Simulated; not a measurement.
# YCN: what a guessed cell relaxes into

Where does this trial cell of YCN go when cell and atoms are let free?

Computed with an electronic-structure code (DFT PBE, scalar-relativistic, plane waves, PAW, unless a step's input says otherwise).

### Step 1. The starting structure

The structure is hexagonal, space group P-6m2 (No. 187). The conventional cell has a = 3.917 Å, b = 3.917 Å, c = 4.319 Å, α = 90.00°, β = 90.00°, γ = 120.00°. Y (site symmetry -6m2) is surrounded by 3 N at 2.26 Å and 6 C at 3.13 Å. C (site symmetry -6m2) is surrounded by 6 Y at 3.13 Å and 6 N at 3.13 Å. N (site symmetry -6m2) has 3 Y at 2.26 Å as nearest neighbours.

Structure file:

```cif
data_structure
_symmetry_space_group_name_H-M 'P-6m2'
_symmetry_Int_Tables_number 187
_cell_length_a 3.9174
_cell_length_b 3.9174
_cell_length_c 4.3185
_cell_angle_alpha 90.000
_cell_angle_beta 90.000
_cell_angle_gamma 120.000
_cell_volume 57.39
loop_
_atom_site_label
_atom_site_type_symbol
_atom_site_symmetry_multiplicity
_atom_site_Wyckoff_symbol
_atom_site_fract_x
_atom_site_fract_y
_atom_site_fract_z
_atom_site_occupancy
Y1 Y 1 b 0.00000 0.00000 0.50000 1
C1 C 1 e 0.66667 0.33333 0.00000 1
N1 N 1 d 0.33333 0.66667 0.50000 1
```

A structure generator made this guess: species swapped into a database cell of BaAlSn (P-6m2, No. 187), with C on the Ba sites, Y on the Al sites and N on the Sn sites. Lengths come from tabulated atomic sizes and are only a guess.

### Step 2. The guess as it stands, on a coarse mesh

Contents of input.yaml:

```yaml
crystal:
  lattice:
    - [3.91737394, 0.0, 0.0]
    - [-1.95868697, 3.39254535, 0.0]
    - [0.0, 0.0, 4.31852797]
  atoms:
    - { symbol: "Y", position: [0.0, 0.0, 0.5] }
    - { symbol: C, position: [0.66666667, 0.33333333, 0.0] }
    - { symbol: "N", position: [0.33333333, 0.66666667, 0.5] }
basis:
  ecutwfc: 420
kpoints:
  mp_grid: { grid: [6, 6, 4] }
hamiltonian:
  xc: pbe
scf:
  occupations: { method: gaussian, width: 0.1 }
  lower_state_search: "off"
output:
  forces: true
  stress: true
  eigenvalues: true
```

Launch:

```
> dft run input.yaml --threads 1 --pin off --max-ram 2048MiB --backend cpu --events-out ev --progress --plain --runs-dir out
```

Output, shortened:

```text
[...]
SCF converged after 7 iterations
Free energy (F): -4479.350030 eV
[...]
E sigma→0 (E₀):  -4479.343240 eV
Entropy (-TS):   -0.013580 eV (-4.527 meV/atom)
Fermi energy:    5.588796 eV
[...]
--- Forces (eV/Å), atoms counted from 1 ---
  atom   1  Y      0.00000000     0.00000000     0.00000000
  atom   2  C     -0.00000000    -0.00000000     0.00000000
  atom   3  N      0.00000000    -0.00000000     0.00000000
[...]
--- Stress (GPa, compression-positive) ---
      -10.339323      -0.000000       0.000000
       -0.000000     -10.339323       0.000000
        0.000000       0.000000     -10.798947
  P = ⅓ Tr σ = -10.4925 GPa (-104.925 kbar)
--- Band table (eV; the first three rows and the last of 21) ---
  k-point 0: bands = ["-35.6392", "-15.7457", "-15.5336", "-15.5336", "-7.0141", "-2.9487", "3.1494", "3.1494", "3.9981", "6.5613", "6.5613", "6.9901", "8.5325", "10.6618"]
[...]
```

It took 1.5 s on 1 thread of Arm Neoverse V2, shared host; peak memory 0.3 GiB.

From the probe: pressure -10.5 GPa, largest force 0.00 eV/Å, gap on this mesh none (metal). A cheap, loose relaxation comes first.

### Step 3. Coarse relaxation

input.yaml: that of step 2 with these lines changed.

```diff
@@ -22 +22,6 @@
   eigenvalues: true
+relax:
+  adjacent_minimum: "off"
+  f_tol: 0.04
+  max_steps: 70
+  cell: { stress_tol: 0.4 }
```

Launch:

```
> dft run input.yaml --threads 1 --pin off --max-ram 2048MiB --backend cpu --events-out ev --progress --plain --runs-dir out
```

Output:

```text
Warning: RAYON_NUM_THREADS=1 ignored (pool sized by the plan → 1); use --threads N
Engine: dft, aarch64-unknown-linux-gnu
Pseudopotentials: kind: paw
Pseudopotential: Y, paw, valence charge 11, recommended cutoff 420 eV (normal), Y.paw
Pseudopotential: C, paw, valence charge 4, recommended cutoff 420 eV (normal), C.paw
Pseudopotential: N, paw, valence charge 5, recommended cutoff 420 eV (normal), N.paw
Functional definition: PBE
  parameter kappa = 0.804
  parameter beta = 0.06672455060314922
  exchange = pbe_x(kappa = kappa, mu = beta*pi^2/3)
  correlation = pbe_c(beta = beta)
Crystal: 3 atoms, lattice volume = 57.393 Å³
Basis set: ecut = 420 eV, 1143 PW (Γ), exchange–correlation on 54×54×60 points (8 copies of the dense FFT grid, shifted against one another)
Bands: 14, of which v1, the nominal top of the filled ones, is band 10 counted from 1 (9 counted from 0)
Symmetry: 12 space group operations
Space group: P-6m2 (ITA 187), of the structure as read, at distance tolerance 3.9e-5 Å
k-points: 21 of 144 (time reversal used)
Non-local potential: Y, projectors of the file, l = 0: 3, l = 1: 2, l = 2: 2, l = 3: 1
Non-local potential: C, projectors of the file, l = 0: 2, l = 1: 2, l = 2: 1
Non-local potential: N, projectors of the file, l = 0: 2, l = 1: 2, l = 2: 1
PAW form: soft (Blöchl's): semilocal exchange-correlation on the pseudo side does not see the compensation charge
PAW one-centre angular grid: Y, 590 points (default); XC on 64 Gauss nodes
PAW one-centre angular grid: C, 110 points (default); XC on 64 Gauss nodes
PAW one-centre angular grid: N, 110 points (default); XC on 64 Gauss nodes
Initial density: superposition of atomic densities (neutral atoms: chi_scale 0, normalization atom), corrected by the library's trained network
Initial wavefunctions: pseudopotential atomic-orbital guess
Functional: x = pbe(κ = 0.804, μ = 0.2195149727645171), c = pbe(β = 0.06672455060314922)
SCF iter   1: F=—  HF=-4479.356029 eV  |F-HF|=—  |Δ(HF+E_count)|=         —  Δρ=8.69e-3  dr2=3.36e-2  ethr=1.77e-3  ⟨swp⟩=5.1  Hψ=1395  notcnv=0
preconditioner: auto → none  [metal: Δε(μ)=0.063 eV  Ē_g=7.096 eV  σ=0.100 eV  W_gap=0.34  n_scr=8 (ndim 8)  ℏωp=17.0 eV  f_vac=0.000  D(μ)=2.63/eV (n_scr^D=20)  sad-step TF]
SCF iter   2: F=—  HF=-4479.351562 eV  |F-HF|=—  |Δ(HF+E_count)|=   4.47e-3  Δρ=4.89e-3  dr2=1.49e-2  ethr=1.68e-4  ⟨swp⟩=1.0  Hψ=462  notcnv=0
SCF iter   3: F=—  HF=-4479.350084 eV  |F-HF|=—  |Δ(HF+E_count)|=   1.48e-3  Δρ=8.93e-4  dr2=4.95e-4  ethr=7.44e-5  ⟨swp⟩=1.4  Hψ=311  notcnv=0
SCF iter   4: F=—  HF=-4479.350070 eV  |F-HF|=—  |Δ(HF+E_count)|=   1.44e-5  Δρ=2.08e-4  dr2=8.45e-6  ethr=2.47e-6  ⟨swp⟩=2.3  Hψ=496  notcnv=0
SCF iter   5: F=—  HF=-4479.350030 eV  |F-HF|=—  |Δ(HF+E_count)|=   4.02e-5  Δρ=5.11e-5  dr2=1.97e-6  ethr=4.23e-8  ⟨swp⟩=2.0  Hψ=397  notcnv=0
SCF iter   6: F=—  HF=-4479.350030 eV  |F-HF|=—  |Δ(HF+E_count)|=   7.30e-8  Δρ=1.57e-5  dr2=2.07e-7  ethr=9.86e-9  ⟨swp⟩=2.0  Hψ=364  notcnv=0
SCF iter   7: F=-4479.350030 eV  HF=-4479.350030 eV  |F-HF|=2.09e-9  |Δ(HF+E_count)|=   3.84e-8  Δρ=3.12e-6  dr2=5.39e-9  ethr=5.00e-10  ⟨swp⟩=4.6  Hψ=940  notcnv=0
SCF 1 converged in 7 iterations: F = -4479.350030 eV  dr2 = 5.39e-9
relax step   1: F+E_penalty+E_count = -4479.35002991 eV  Δ(F+E_penalty+E_count) = +0.000e0 eV  max|allowed force component| = 3.331e-16 eV/Å  Δτ_max = 0.0000 Å  P = -10.493 GPa  Ω = 57.393 Å³  (7 SCF iters, dr2 threshold 1.00e-7 eV, accepted)
Crystal: 3 atoms, lattice volume = 51.474 Å³
Basis set: ecut = 420 eV, 1009 PW (Γ), exchange–correlation on 54×54×60 points (8 copies of the dense FFT grid, shifted against one another)
Initial density: handed on by an earlier stage of this run
Initial wavefunctions: those handed on with the density
iter 1 solved again at ethr=6.67e-4 eV; its pass at ethr=3.10e-3 eV (dr2=1.33e-1 eV) is discarded
SCF iter   1: F=—  HF=-4479.683927 eV  |F-HF|=—  |Δ(HF+E_count)|=         —  Δρ=1.16e-2  dr2=1.34e-1  ethr=6.67e-4  ⟨swp⟩=1.0  Hψ=2039  notcnv=0
preconditioner: auto → none  [metal: Δε(μ)=0.076 eV  Ē_g=13.033 eV  σ=0.100 eV  W_gap=0.40  n_scr=8 (ndim 8)  ℏωp=22.0 eV  f_vac=0.000  D(μ)=2.57/eV (n_scr^D=20)]
SCF iter   2: F=—  HF=-4479.668706 eV  |F-HF|=—  |Δ(HF+E_count)|=   1.52e-2  Δρ=4.82e-3  dr2=1.92e-2  ethr=6.67e-4  ⟨swp⟩=1.0  Hψ=294  notcnv=0
SCF iter   3: F=—  HF=-4479.667032 eV  |F-HF|=—  |Δ(HF+E_count)|=   1.67e-3  Δρ=5.42e-4  dr2=1.01e-4  ethr=9.61e-5  ⟨swp⟩=1.0  Hψ=294  notcnv=0
SCF iter   4: F=—  HF=-4479.667136 eV  |F-HF|=—  |Δ(HF+E_count)|=   1.04e-4  Δρ=2.22e-4  dr2=2.21e-5  ethr=5.05e-7  ⟨swp⟩=2.0  Hψ=417  notcnv=0
SCF iter   5: F=—  HF=-4479.667148 eV  |F-HF|=—  |Δ(HF+E_count)|=   1.19e-5  Δρ=5.02e-5  dr2=6.10e-7  ethr=1.10e-7  ⟨swp⟩=2.0  Hψ=420  notcnv=0
SCF iter   6: F=-4479.667149 eV  HF=-4479.667149 eV  |F-HF|=7.46e-9  |Δ(HF+E_count)|=   8.81e-7  Δρ=6.71e-6  dr2=1.60e-8  ethr=1.50e-9  ⟨swp⟩=5.2  Hψ=1352  notcnv=0
SCF 2 converged in 6 iterations: F = -4479.667149 eV  dr2 = 1.60e-8
relax step   2: F+E_penalty+E_count = -4479.66714891 eV  Δ(F+E_penalty+E_count) = -3.171e-1 eV  max|allowed force component| = 3.701e-16 eV/Å  Δτ_max = 0.0000 Å  P = -4.711 GPa  Ω = 51.474 Å³  energy of the carried Pulay correction = +8.795e-3 eV  (6 SCF iters, dr2 threshold 3.00e-7 eV, accepted)
Crystal: 3 atoms, lattice volume = 48.335 Å³
Basis set: ecut = 420 eV, 937 PW (Γ), exchange–correlation on 54×54×60 points (8 copies of the dense FFT grid, shifted against one another)
iter 1 solved again at ethr=1.34e-4 eV; its pass at ethr=3.10e-3 eV (dr2=2.69e-2 eV) is discarded
SCF iter   1: F=—  HF=-4479.812996 eV  |F-HF|=—  |Δ(HF+E_count)|=         —  Δρ=5.85e-3  dr2=2.69e-2  ethr=1.34e-4  ⟨swp⟩=1.0  Hψ=2090  notcnv=0
preconditioner: auto → none  [insulator: Δε(μ)=0.171 eV  Ē_g=13.102 eV  σ=0.100 eV  W_gap=0.74  n_scr=8 (ndim 8)  ℏωp=22.7 eV  f_vac=0.000  D(μ)=1.85/eV (n_scr^D=20)  ε∞_Penn≈4.0]
SCF iter   2: F=—  HF=-4479.810380 eV  |F-HF|=—  |Δ(HF+E_count)|=   2.62e-3  Δρ=2.39e-3  dr2=3.94e-3  ethr=1.34e-4  ⟨swp⟩=1.0  Hψ=294  notcnv=0
SCF iter   3: F=—  HF=-4479.810168 eV  |F-HF|=—  |Δ(HF+E_count)|=   2.12e-4  Δρ=6.16e-4  dr2=1.65e-4  ethr=1.97e-5  ⟨swp⟩=1.1  Hψ=297  notcnv=0
SCF iter   4: F=—  HF=-4479.810145 eV  |F-HF|=—  |Δ(HF+E_count)|=   2.32e-5  Δρ=1.60e-4  dr2=6.64e-6  ethr=8.23e-7  ⟨swp⟩=2.1  Hψ=416  notcnv=0
iter 5 did not close the SCF: its close was put off for the readings that it lacked (scf_convergence_deferred on its scf_iter line)
SCF iter   5: F=-4479.810151 eV  HF=-4479.810150 eV  |F-HF|=1.53e-7  |Δ(HF+E_count)|=   5.17e-6  Δρ=2.01e-5  dr2=7.30e-8  ethr=3.32e-8  ⟨swp⟩=2.0  Hψ=397  notcnv=0
SCF iter   6: F=-4479.810151 eV  HF=-4479.810151 eV  |F-HF|=1.02e-8  |Δ(HF+E_count)|=   1.73e-7  Δρ=5.72e-6  dr2=5.01e-9  ethr=3.65e-10  ⟨swp⟩=2.0  Hψ=1016  notcnv=0
SCF 3 converged in 6 iterations: F = -4479.810151 eV  dr2 = 5.01e-9
relax step   3: F+E_penalty+E_count = -4479.81015060 eV  Δ(F+E_penalty+E_count) = -1.430e-1 eV  max|allowed force component| = 1.234e-16 eV/Å  Δτ_max = 0.0000 Å  P = -2.294 GPa  Ω = 48.335 Å³  energy of the carried Pulay correction = +1.374e-2 eV  (6 SCF iters, dr2 threshold 3.00e-7 eV, accepted)
[... 11 lines left out ...]
relax step   4: F+E_penalty+E_count = -4479.89062185 eV  Δ(F+E_penalty+E_count) = -8.047e-2 eV  max|allowed force component| = 1.480e-16 eV/Å  Δτ_max = 0.0000 Å  P = -0.698 GPa  Ω = 45.812 Å³  energy of the carried Pulay correction = +1.789e-2 eV  (6 SCF iters, dr2 threshold 3.00e-7 eV, accepted)
[... 13 lines left out ...]
relax step   5: F+E_penalty+E_count = -4479.89861702 eV  Δ(F+E_penalty+E_count) = -7.995e-3 eV  max|allowed force component| = 3.454e-16 eV/Å  Δτ_max = 0.0000 Å  P = +0.373 GPa  Ω = 44.356 Å³  energy of the carried Pulay correction = +2.038e-2 eV  (6 SCF iters, dr2 threshold 3.00e-7 eV, accepted)
[... 12 lines left out ...]
relax step   6: F+E_penalty+E_count = -4479.90039939 eV  Δ(F+E_penalty+E_count) = -1.782e-3 eV  max|allowed force component| = 1.234e-16 eV/Å  Δτ_max = 0.0000 Å  P = -0.049 GPa  Ω = 44.911 Å³  energy of the carried Pulay correction = +1.942e-2 eV  (6 SCF iters, dr2 threshold 3.00e-7 eV, accepted)
[... 12 lines left out ...]
relax step   7: F+E_penalty+E_count = -4479.89345843 eV  Δ(F+E_penalty+E_count) = +6.941e-3 eV  max|allowed force component| = 1.234e-16 eV/Å  Δτ_max = 0.0000 Å  P = -0.286 GPa  Ω = 44.911 Å³  stress off target by 4.11e-1 GPa  SCF on the basis re-selected at this cell (its energy is not comparable with the rows above)  (6 SCF iters)
[... 13 lines left out ...]
relax step   8: F+E_penalty+E_count = -4479.89407544 eV  Δ(F+E_penalty+E_count) = -6.170e-4 eV  max|allowed force component| = 1.727e-16 eV/Å  Δτ_max = 0.0000 Å  P = +0.032 GPa  Ω = 44.709 Å³  energy of the carried Pulay correction = +3.979e-4 eV  (6 SCF iters, dr2 threshold 3.00e-7 eV, accepted)
iter 1 solved again at ethr=1.37e-6 eV; its pass at ethr=3.10e-3 eV (dr2=2.74e-4 eV) is discarded
SCF iter   1: F=—  HF=-4479.893747 eV  |F-HF|=—  |Δ(HF+E_count)|=         —  Δρ=1.92e-5  dr2=2.30e-8  ethr=1.37e-6  ⟨swp⟩=3.0  Hψ=2137  notcnv=0
eigensolver tolerance schedule: the retry pair's looser diagonalisation over-reported the residual by 11908.73 of it (diagonalisation noise at an unbounded share of the residual, at the tolerance the schedule requests for it); recorded, not acted on — ethr = c·dr2/N_el stays at c = 1.0e-1
preconditioner: auto → none  [metal: Δε(μ)=0.062 eV  Ē_g=13.235 eV  σ=0.100 eV  W_gap=0.34  n_scr=8 (ndim 8)  ℏωp=23.6 eV  f_vac=0.000  D(μ)=1.09/eV (n_scr^D=8)]
SCF iter   2: F=—  HF=-4479.893735 eV  |F-HF|=—  |Δ(HF+E_count)|=   1.24e-5  Δρ=9.86e-6  dr2=6.21e-9  ethr=1.15e-10  ⟨swp⟩=2.9  Hψ=573  notcnv=0
iter 3 did not close the SCF: its close was put off for the readings that it lacked (scf_convergence_deferred on its scf_iter line)
SCF iter   3: F=-4479.893735 eV  HF=-4479.893735 eV  |F-HF|=2.38e-9  |Δ(HF+E_count)|=   3.25e-8  Δρ=2.45e-6  dr2=3.79e-10  ethr=3.10e-11  ⟨swp⟩=2.0  Hψ=420  notcnv=0
iter 4 did not close the SCF: its close was put off for the readings that it lacked (scf_convergence_deferred on its scf_iter line)
SCF iter   4: F=-4479.893735 eV  HF=-4479.893735 eV  |F-HF|=3.18e-11  |Δ(HF+E_count)|=   2.46e-9  Δρ=2.99e-7  dr2=8.35e-12  ethr=1.90e-12  ⟨swp⟩=2.0  Hψ=424  notcnv=0
iter 5 did not close the SCF: its close was put off for the readings that it lacked (scf_convergence_deferred on its scf_iter line)
SCF iter   5: F=-4479.893735 eV  HF=-4479.893735 eV  |F-HF|=9.09e-13  |Δ(HF+E_count)|=  3.46e-11  Δρ=8.95e-8  dr2=1.42e-12  ethr=1.00e-12  ⟨swp⟩=1.0  Hψ=294  notcnv=0
iter 6 did not close the SCF: its close was put off for the readings that it lacked (scf_convergence_deferred on its scf_iter line)
SCF iter   6: F=-4479.893735 eV  HF=-4479.893735 eV  |F-HF|=0.00e0  |Δ(HF+E_count)|=  9.09e-13  Δρ=1.90e-8  dr2=1.71e-13  ethr=1.00e-12  ⟨swp⟩=1.0  Hψ=294  notcnv=0
SCF iter   7: F=-4479.893735 eV  HF=-4479.893735 eV  |F-HF|=0.00e0  |Δ(HF+E_count)|=    0.00e0  Δρ=5.15e-9  dr2=6.51e-15  ethr=1.00e-12  ⟨swp⟩=1.0  Hψ=672  notcnv=0
SCF 9 converged in 7 iterations: F = -4479.893735 eV  dr2 = 6.51e-15
relax step   9: F+E_penalty+E_count = -4479.89373475 eV  Δ(F+E_penalty+E_count) = +3.407e-4 eV  max|allowed force component| = 1.727e-16 eV/Å  Δτ_max = 0.0000 Å  P = +0.022 GPa  Ω = 44.709 Å³  stress off target by 3.63e-2 GPa  SCF on the basis re-selected at this cell (its energy is not comparable with the rows above)  (7 SCF iters)
basis re-selected at this cell: Δ(F+E_penalty+E_count) = +3.407e-4 eV, ΔP = -0.010 GPa vs the last step (what re-selecting the basis moved, of the pressure what is left beyond the Pulay correction that the steps carried, after the strain that the cell walked since its last selection, with what the two solves' SCF thresholds leave and, on support functions, any second-order correction that the steps lacked; it is no measure of the basis error at this ecutwfc). This SCF's stress stands 3.63e-2 GPa from its target on what of the cell is left free (relax.cell.stress_tol is 4.00e-1 GPa) and its largest allowed force component is 1.73e-16 eV/Å (relax.f_tol is 4.00e-2 eV/Å): within both
SCF converged after 7 iterations
Free energy (F): -4479.893735 eV
Harris-Foulkes:  -4479.893735 eV  (|F-HF|=0.00e0)
Internal energy: -4479.888291 eV  (E = F + TS)
E sigma→0 (E₀):  -4479.891013 eV
Entropy (-TS):   -0.005443 eV (-1.814 meV/atom)
Fermi energy:    8.288600 eV
--- Per-component energies (eV) ---
  E_band       = -95.851021
  E_kinetic    = 510.567408
  E_local      = -837.076632  (includes V_loc(G=0)·N_el)
  E_nonlocal   = 124.738895
  E_hartree    = 256.241166
  E_xc         = -278.166718
  E_vxc        = -330.483211  (∫ρ·V_xc dr)
  E_paw        = -3049.486795  (= ΣΔE_a)
  E_vpaw       = -76.079907  (= ΣTr[D̂ρ^β])
  E_aug_tail   = 0.000094  (compensation charges beyond the density's cutoff)
  E_ewald      = -1206.705709
  E_smearing   = -0.005443  (= −TS)
  E_closure    = 0.000000  (closes the sum)
  Σ components = -4479.893735   (vs F -4479.893735, Δ=0.00e0)
--- Forces (eV/Å), atoms counted from 1 ---
  atom   1  Y      0.00000000    -0.00000000     0.00000000
  atom   2  C     -0.00000000     0.00000000     0.00000000
  atom   3  N      0.00000000     0.00000000     0.00000000
  max |Σ_I F_I| component: 2.96e-16 eV/Å
--- Stress (GPa, compression-positive) ---
        0.036306      -0.000000       0.000000
       -0.000000       0.036306       0.000000
        0.000000       0.000000      -0.005996
  P = ⅓ Tr σ = 0.0222 GPa (0.222 kbar)
--- Band table (eV; the first three rows and the last of 21) ---
  k-point 0: bands = ["-32.2857", "-12.2985", "-12.2804", "-12.2804", "-4.9618", "-0.1705", "5.1401", "5.1401", "6.8967", "9.6613", "9.6613", "10.2508", "10.6745", "14.3265"]
  k-point 1: bands = ["-32.2739", "-12.4824", "-12.2644", "-12.2644", "-4.7550", "-0.2336", "5.3843", "5.3843", "6.8438", "9.0628", "9.0628", "9.1248", "12.1974", "13.8432"]
  k-point 2: bands = ["-32.2621", "-12.6581", "-12.2483", "-12.2483", "-4.5359", "-0.3417", "5.6898", "5.6898", "7.2746", "7.7813", "8.4671", "8.4671", "13.3662", "13.3662"]
  k-point 20: bands = ["-32.2232", "-12.8400", "-12.5528", "-12.5289", "-3.3061", "-0.1810", "4.4910", "6.0422", "6.2107", "7.8724", "8.7382", "10.1047", "13.7691", "15.5010"]
--- Relaxed structure (7 steps of the walk, 7 accepted, 2 SCFs on fresh bases) ---
  F+E_penalty+E_count = -4479.89373475 eV   max|allowed force component| = 1.727e-16 eV/Å   (the final SCF, on the basis selected at the relaxed cell)
  cell:  # Å, volume = 44.7087 Å³
    - [3.790510390164852, 6.258928895824592e-33, 0.0]
    - [-1.895255195082426, 3.282678291191626, 0.0]
    - [0.0, 0.0, 3.593070527293421]
  atoms:
    - { symbol: Y, position: [1.3446600017645906e-33, 2.2960095923477872e-33, 0.5] }
    - { symbol: C, position: [0.6666666666666667, 0.33333333333333337, 0.0] }
    - { symbol: N, position: [0.33333333333333337, 0.6666666666666667, 0.5] }
```

Run time: 14 s. Hardware: 1 thread of Arm Neoverse V2, shared host; peak memory 0.31 GiB.

The steps of the relaxation:

```csv
step,E - E(step 1) (eV/cell),largest force component (eV/Å),pressure (GPa),volume (Å³)
1,0.0000,0.0000,-10.49,57.39
2,-0.3171,0.0000,-4.71,51.47
3,-0.4601,0.0000,-2.29,48.33
4,-0.5406,0.0000,-0.70,45.81
5,-0.5486,0.0000,0.37,44.36
6,-0.5504,0.0000,-0.05,44.91
7,-0.5434,0.0000,-0.29,44.91
8,-0.5440,0.0000,0.03,44.71
9,-0.5437,0.0000,0.02,44.71
```

Step 1 is the start. Steps 7, 9 each repeat the geometry before them on a plane-wave basis chosen anew, so the energy can jump there without any move.

|  | before | after | change |
| --- | --- | --- | --- |
| a (Å) | 3.917 | 3.791 | -3.2 % |
| b (Å) | 3.917 | 3.791 | -3.2 % |
| c (Å) | 4.319 | 3.593 | -16.8 % |
| volume (Å³/atom) | 19.13 | 14.90 | -22.1 % |
| shortest distance (Å) | 2.262 | 2.188 | -3.2 % |
| space group (0.01 Å) | P-6m2 | P-6m2 | same |

The run keeps the 12 symmetry operations of the start, so it could not have lowered the symmetry.

### Step 4. Another rough relaxation

The end of the coarse run is made exact in the group found at a tolerance of 0.06 Å and reduced to its primitive cell.

Contents of input.yaml:

```yaml
crystal:
  lattice:
    - [3.7905103902, 0.0, 0.0]
    - [-1.8952551951, 3.2826782912, 0.0]
    - [0.0, 0.0, 3.5930705273]
  atoms:
    - { symbol: "Y", position: [0.0, 0.0, 0.5] }
    - { symbol: C, position: [0.6666666667, 0.3333333333, 0.0] }
    - { symbol: "N", position: [0.3333333333, 0.6666666667, 0.5] }
basis:
  ecutwfc: 420
kpoints:
  mp_grid: { grid: [6, 6, 6] }
hamiltonian:
  xc: pbe
scf:
  occupations: { method: gaussian, width: 0.1 }
  lower_state_search: "off"
output:
  forces: true
  stress: true
  eigenvalues: true
relax:
  adjacent_minimum: "off"
  f_tol: 0.04
  max_steps: 70
  cell: { stress_tol: 0.4 }
```

Launch:

```
> dft run input.yaml --threads 1 --pin off --max-ram 2048MiB --backend cpu --events-out ev --progress --plain --runs-dir out
```

Output, shortened:

```text
Warning: RAYON_NUM_THREADS=1 ignored (pool sized by the plan → 1); use --threads N
[...]
Pseudopotentials: kind: paw
Pseudopotential: Y, paw, valence charge 11, recommended cutoff 420 eV (normal), Y.paw
Pseudopotential: C, paw, valence charge 4, recommended cutoff 420 eV (normal), C.paw
Pseudopotential: N, paw, valence charge 5, recommended cutoff 420 eV (normal), N.paw
Functional definition: PBE
[...]
Crystal: 3 atoms, lattice volume = 44.709 Å³
[...]
  cell:  # Å, volume = 44.4064 Å³
    - [3.792099634416901, 0.0, 2.7424980545904992e-34]
    - [-1.8960498172084506, 3.284054617086719, -4.357312443383417e-19]
    - [2.5996469912432814e-34, -4.769316250232584e-19, 3.5657891544573657]
  atoms:
    - { symbol: Y, position: [-1.6250033905767303e-34, -1.0833355937178202e-34, 0.5] }
    - { symbol: C, position: [0.6666666666666665, 0.33333333333333337, 1.3240768367662246e-34] }
    - { symbol: N, position: [0.33333333333333337, 0.6666666666666667, 0.5] }
```

Wall time 7.1 s (1 thread of Arm Neoverse V2, shared host); peak memory 0.31 GiB.

Relaxation path:

| step | energy from step 1 (eV/cell) | largest force component (eV/Å) | pressure (GPa) | volume (Å³) |
| --- | --- | --- | --- | --- |
| 1 | 0.0000 | 0.0000 | -0.26 | 44.71 |
| 2 | -0.0010 | 0.0000 | 0.31 | 44.05 |
| 3 | -0.0017 | 0.0000 | -0.01 | 44.41 |
| 4 | -0.0011 | 0.0000 | -0.03 | 44.41 |

Step 1 is the start. Step 4 repeats the geometry before it on a plane-wave basis chosen anew for that cell, so its energy need not be comparable with the rows above. Step 2 was tried and not accepted. The walk judges its steps with a correction for the finite basis (Pulay term) that this column leaves out, so accepted steps can climb here and lower ones be refused.

|  | before | after | change |
| --- | --- | --- | --- |
| a (Å) | 3.791 | 3.792 | 0.0 % |
| b (Å) | 3.791 | 3.792 | 0.0 % |
| c (Å) | 3.593 | 3.566 | -0.8 % |
| volume (Å³/atom) | 14.90 | 14.80 | -0.7 % |
| shortest distance (Å) | 2.188 | 2.189 | 0.0 % |
| space group (0.01 Å) | P-6m2 | P-6m2 | same |

Forces and stress were held to the start's 12 operations: a distortion of lower symmetry was not tested.

[end of part 1 of 2]
